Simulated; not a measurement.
# PtSe2 (P-3m1): one cell, many starting occupations (series 2), part 2 of 2

DFT+U has many self-consistent solutions. How far apart do the states of PtSe2 (P-3m1) lie when only the starting occupations change? Cell and atoms stay fixed.

DFT PBE+U (U_eff = 8 eV on Pt d), plane waves, PAW, no spin–orbit coupling unless a run says so. The steps go on from the part before.

### 5 Random orbitals: fully mixed, one electron fewer

The COD entry's cell or inner coordinates are ideal or old and differ from later refinements, so a difference from it is no clean test against experiment.

File input.yaml:

```yaml
crystal:
  lattice:
    - [3.72400029, 0.0, 0.0]
    - [-1.86200015, 3.22507886, 0.0]
    - [0.0, 0.0, 5.06199958]
  atoms:
    - { symbol: Pt, position: [0.0, 0.0, 0.0], spin: 5.0 }
    - { symbol: Se, position: [0.3333333333, 0.6666666667, 0.25] }
    - { symbol: Se, position: [0.6666666667, 0.3333333333, 0.75] }
basis:
  ecutwfc: 420
  ecutrho_ratio: 4
kpoints:
  mp_grid: { grid: [6, 6, 4] }
hamiltonian:
  xc: pbe
  hubbard:
    sites:
      - { site: 0, l: d, u_eff: 8.0, starting_ns: [{ spin: up, occupation_matrix: s0up }, { spin: down, occupation_matrix: s0down }] }
    occupation_matrices:
      s0up:
        matrix:
          - [0.97, 0.0, 0.0, 0.0, 0.0]
          - [0.0, 0.97, 0.0, 0.0, 0.0]
          - [0.0, 0.0, 0.97, 0.0, 0.0]
          - [0.0, 0.0, 0.0, 0.97, 0.0]
          - [0.0, 0.0, 0.0, 0.0, 0.97]
      s0down:
        matrix:
          - [0.02, 0.0, 0.0, 0.0, 0.0]
          - [0.0, 0.02, 0.0, 0.0, 0.0]
          - [0.0, 0.0, 0.02, 0.0, 0.0]
          - [0.0, 0.0, 0.0, 0.02, 0.0]
          - [0.0, 0.0, 0.0, 0.0, 0.02]
    ns_hold: until_converged
scf:
  occupations: { method: gaussian, width: 0.05 }
  lower_state_search: "off"
  max_iter: 150
output:
  forces: true
  stress: true
  eigenvalues: true
  populations: true
  hubbard: { sites: [{ site: 0, l: d }] }
magnetization:
  spin_polarized: true
```

At this filling each channel is wholly full or empty, so no choice of orbitals remains. The typed matrices put 0.97 on the chosen orbitals and 0.02 on the others, and are held until the SCF converges, then released.

The run is started by

```sh
> dft run input.yaml --threads 2 --pin off --max-ram 3072MiB --backend cpu --events-out ev --progress --plain --runs-dir out
```

The program printed, shortened:

```text
Warning: RAYON_NUM_THREADS=2 ignored (pool sized by the plan → 2); use --threads N
Pt: projections on atomic orbitals take those of the free atom [Kr 4d10 4f14] 5s2 5p6 5d9 6s1, of charge +0.00 (hamiltonian.pseudopotentials.projection_atoms); the dataset's partial waves leave at most 9.1e-5 of an orbital's norm unspanned inside its sphere
Se: projections on atomic orbitals take those of the free atom [Ar] 3d10 4s2 4p4, of charge +0.00 (hamiltonian.pseudopotentials.projection_atoms); the dataset's partial waves leave at most 2.3e-6 of an orbital's norm unspanned inside its sphere
[...]
Pseudopotentials: kind: paw
Pseudopotential: Pt, paw, valence charge 18, recommended cutoff 420 eV (normal), Pt.paw
Pseudopotential: Se, paw, valence charge 16, recommended cutoff 420 eV (normal), Se.paw
Functional definition: PBE
[...]
Crystal: 3 atoms, lattice volume = 60.796 Å³
Basis set: ecut = 420 eV, 1205 PW (Γ), exchange–correlation on 50×50×72 points (8 copies of the dense FFT grid, shifted against one another)
[...]
WARN: the starting moments were not kept: the SCF closed with an absolute magnetisation of 1.6e-5 μB, where they sum to 5 μB in size (1 site). That is at most 0.1 of that sum. Measured as dr2_m measures the in/out step, that magnetisation stands 3.6e-11 eV from none, at or under the [...]
       -0.000000      -0.000000       5.908094
  P = ⅓ Tr σ = 8.0927 GPa (80.927 kbar)
--- Band table (eV; the first three rows and the last of 48) ---
[...]
Occupation matrices written to <dir>
--- Löwdin populations: 3 sites ---
  site symbol       q [e]    m [muB]
     0     Pt     17.6864    -0.0000
     1     Se     16.0653     0.0000
     2     Se     16.0653     0.0000
  spilling = 0.003659 (of n_electrons = 50.000000)
--- Occupation matrices: 1 shell (run DFT+U table (all-electron-ortho-atomic); ε = 3.29e-4) ---
  Pt0 d_5D: site group D3d (-3m)
  Pt0 d_5D up     Tr n = 4.4887  λ = 0.767 0.767 0.984 0.986 0.986  [2× xz 0.31 Eg(1.00) | z2 1.00 A1g(1.00) | 2× x2-y2 0.31 Eg(1.00)]
  Pt0 d_5D dn     Tr n = 4.4888  λ = 0.767 0.767 0.984 0.986 0.986  [2× xz 0.31 Eg(1.00) | z2 1.00 A1g(1.00) | 2× x2-y2 0.31 Eg(1.00)]
  specified occupation → Pt0 d_5D up: matrix, ‖Δ‖_F = 0.2885, Tr Δ = +0.3613, displaced = 0.2257, d_λ = 0.2885; orbital distance = 0.0000
  specified occupation → Pt0 d_5D dn: matrix, ‖Δ‖_F = 1.9772, Tr Δ = -4.3888, displaced = 2.1944, d_λ = 1.9772; orbital distance = 0.0000
  Tr n, λ and their labels are of the run-group-symmetrised matrices; stabiliser: 24 of 24 elements of G0×{1,Θ} (closed), max defect 3.0e-6 at τ = 7.0e-5
```

Wall time 6.2 s (2 threads of AMD EPYC 9R14 (Zen 4), shared host); peak memory 0.48 GiB.

Result: no gap, pressure 8.1 GPa, no moment over 0.05 μB in any sphere, largest force component 0.87 eV/Å, 12 symmetry operations imposed. The program reports that the typed filling wasn't kept.

How the shells are filled (orbitals counted by the eigenvalues of the occupation matrices):

| shell | channel | electrons | over 0.8 | 0.2 to 0.8 | under 0.2 |
| --- | --- | --- | --- | --- | --- |
| Pt 5d (atom 1) | up | 4.49 | 3 | 2 | 0 |
| Pt 5d (atom 1) | down | 4.49 | 3 | 2 | 0 |

### 6 Random orbitals: drawn by pairs, first filling

input.yaml: that of step 5 with these lines changed.

```diff
@@ -6,3 +6,3 @@
   atoms:
-    - { symbol: Pt, position: [0.0, 0.0, 0.0], spin: 5.0 }
+    - { symbol: Pt, position: [0.0, 0.0, 0.0], spin: 4.0 }
     - { symbol: Se, position: [0.3333333333, 0.6666666667, 0.25] }
@@ -30,7 +30,7 @@
           - [0.02, 0.0, 0.0, 0.0, 0.0]
-          - [0.0, 0.02, 0.0, 0.0, 0.0]
-          - [0.0, 0.0, 0.02, 0.0, 0.0]
+          - [0.0, 0.495, -0.475, 0.0, 0.0]
+          - [0.0, -0.475, 0.495, 0.0, 0.0]
           - [0.0, 0.0, 0.0, 0.02, 0.0]
           - [0.0, 0.0, 0.0, 0.0, 0.02]
-    ns_hold: until_converged
+    ns_hold: { iters: 5 }
 scf:
```

The typed matrices put 0.97 on the chosen orbitals and 0.02 on the others, and are held for 5 cycles.

The run is started by

```sh
> dft run input.yaml --threads 2 --pin off --max-ram 3072MiB --backend cpu --events-out ev --progress --plain --runs-dir out
```

The program printed, shortened:

```text
Warning: crystal.symmetry: narrowed to the stabiliser of the occupation matrices — unitary ops 12 → 2; lowered by the specified shell (site 0, l: d); largest admitted image defect 4.4e-16, smallest excluded 4.1e-1 — at a splitting's scale: the group the occupation matrices' own texture admits
Warning: RAYON_NUM_THREADS=2 ignored (pool sized by the plan → 2); use --threads N
Pt: projections on atomic orbitals take those of the free atom [Kr 4d10 4f14] 5s2 5p6 5d9 6s1, of charge +0.00 (hamiltonian.pseudopotentials.projection_atoms); the dataset's partial waves leave at most 9.1e-5 of an orbital's norm unspanned inside its sphere
Se: projections on atomic orbitals take those of the free atom [Ar] 3d10 4s2 4p4, of charge +0.00 (hamiltonian.pseudopotentials.projection_atoms); the dataset's partial waves leave at most 2.3e-6 of an orbital's norm unspanned inside its sphere
[...]
[... 4 set-up lines as earlier in the session ...]
[...]
Crystal: 3 atoms, lattice volume = 60.796 Å³
Basis set: ecut = 420 eV, 1205 PW (Γ), exchange–correlation on 50×50×72 points (8 copies of the dense FFT grid, shifted against one another)
[...]
WARN: the starting moments were not kept: the SCF closed with an absolute magnetisation of 6.0e-6 μB, where they sum to 4 μB in size (1 site). That is at most 0.1 of that sum. Measured as dr2_m measures the in/out step, that magnetisation stands 5.4e-12 eV from none, at or under the [...]
WARN: hamiltonian.hubbard: on 1 of 2 specified blocks the occupation matrix of this SCF's result fails the test of the specified filling. At site 0 ↓ (sites count from 0 in the list of atoms of the cell that this SCF solves) the least filled combination of the orbitals specified full has [...]
--- Forces (eV/Å), atoms counted from 1 ---
  atom   1  Pt     0.00000000     0.00000000     0.00000000
  atom   2  Se     0.00000099    -0.00000001     0.87126815
  atom   3  Se    -0.00000099     0.00000001    -0.87126815
[...]
--- Stress (GPa, compression-positive) ---
        9.184963      -0.000025       0.000034
       -0.000025       9.184963       0.000000
        0.000033       0.000000       5.908030
  P = ⅓ Tr σ = 8.0927 GPa (80.927 kbar)
--- Band table (eV; the first three rows and the last of 152) ---
[...]
Occupation matrices written to <dir>
--- Löwdin populations: 3 sites ---
  site symbol       q [e]    m [muB]
     0     Pt     17.6864     0.0000
     1     Se     16.0653    -0.0000
     2     Se     16.0653    -0.0000
  spilling = 0.003659 (of n_electrons = 50.000000)
--- Occupation matrices: 1 shell (run DFT+U table (all-electron-ortho-atomic); ε = 4.58e-4) ---
  Pt0 d_5D: site group D3d (-3m)
  Pt0 d_5D up     Tr n = 4.4887  λ = 0.767 0.767 0.984 0.986 0.986  [2× xz 0.31 Eg(1.00) | z2 1.00 A1g(1.00) | 2× xy 0.31 Eg(1.00)]
  Pt0 d_5D dn     Tr n = 4.4887  λ = 0.767 0.767 0.984 0.986 0.986  [2× yz 0.31 Eg(1.00) | z2 1.00 A1g(1.00) | 2× x2-y2 0.31 Eg(1.00)]
  specified occupation → Pt0 d_5D up: matrix, ‖Δ‖_F = 0.2885, Tr Δ = +0.3613, displaced = 0.2257, d_λ = 0.2885; orbital distance = 0.0000
  specified occupation → Pt0 d_5D dn: matrix, ‖Δ‖_F = 1.7981, Tr Δ = -3.4387, displaced = 1.8496, d_λ = 1.7255; orbital distance = 1.0560
  Tr n, λ and their labels are of the run-group-symmetrised matrices; stabiliser: 24 of 24 elements of G0×{1,Θ} (closed), max defect 2.1e-6 at τ = 9.7e-5
```

It took 11 s on 2 threads of AMD EPYC 9R14 (Zen 4), shared host; peak memory 0.64 GiB.

It ends with no gap, pressure 8.1 GPa, no moment over 0.05 μB in any sphere, largest force component 0.87 eV/Å, 2 symmetry operations imposed. The program reports that the typed filling wasn't kept.

How the shells are filled (orbitals counted by the eigenvalues of the occupation matrices):

| shell | channel | electrons | over 0.8 | 0.2 to 0.8 | under 0.2 |
| --- | --- | --- | --- | --- | --- |
| Pt 5d (atom 1) | up | 4.49 | 3 | 2 | 0 |
| Pt 5d (atom 1) | down | 4.49 | 3 | 2 | 0 |

### 7 The states in order of energy

The summary covers parts 1 to 2.

Energies count from the lowest free state and have the smearing extrapolated to zero.

| start | energy (meV/atom) | gap (eV) | pressure (GPa) | largest moment (μB) | SCF cycles | time |
| --- | --- | --- | --- | --- | --- | --- |
| random orbitals: single harmonics, first filling (earlier series) | 0.0 | metal | 8.1 | 0.00 | 30 | 6.3 s |
| random orbitals: single harmonics, second filling | 0.0 | metal | 8.1 | 0.00 | 35 | 12 s |
| random orbitals: fully mixed, first filling | 0.0 | metal | 8.1 | 0.00 | 20 | 12 s |
| random orbitals: drawn by pairs, first filling | 0.0 | metal | 8.1 | 0.00 | 22 | 11 s |
| random orbitals: single harmonics, first filling | 0.0 | metal | 8.1 | 0.00 | 29 | 8.9 s |
| random orbitals: fully mixed, one electron fewer | 0.0 | metal | 8.1 | 0.00 | 35 | 6.2 s |

The 6 free runs end within about 1 meV/atom of each other. The lowest state found need not be the ground state, and the geometry wasn't relaxed for any of them. Spin–orbit coupling is left out.
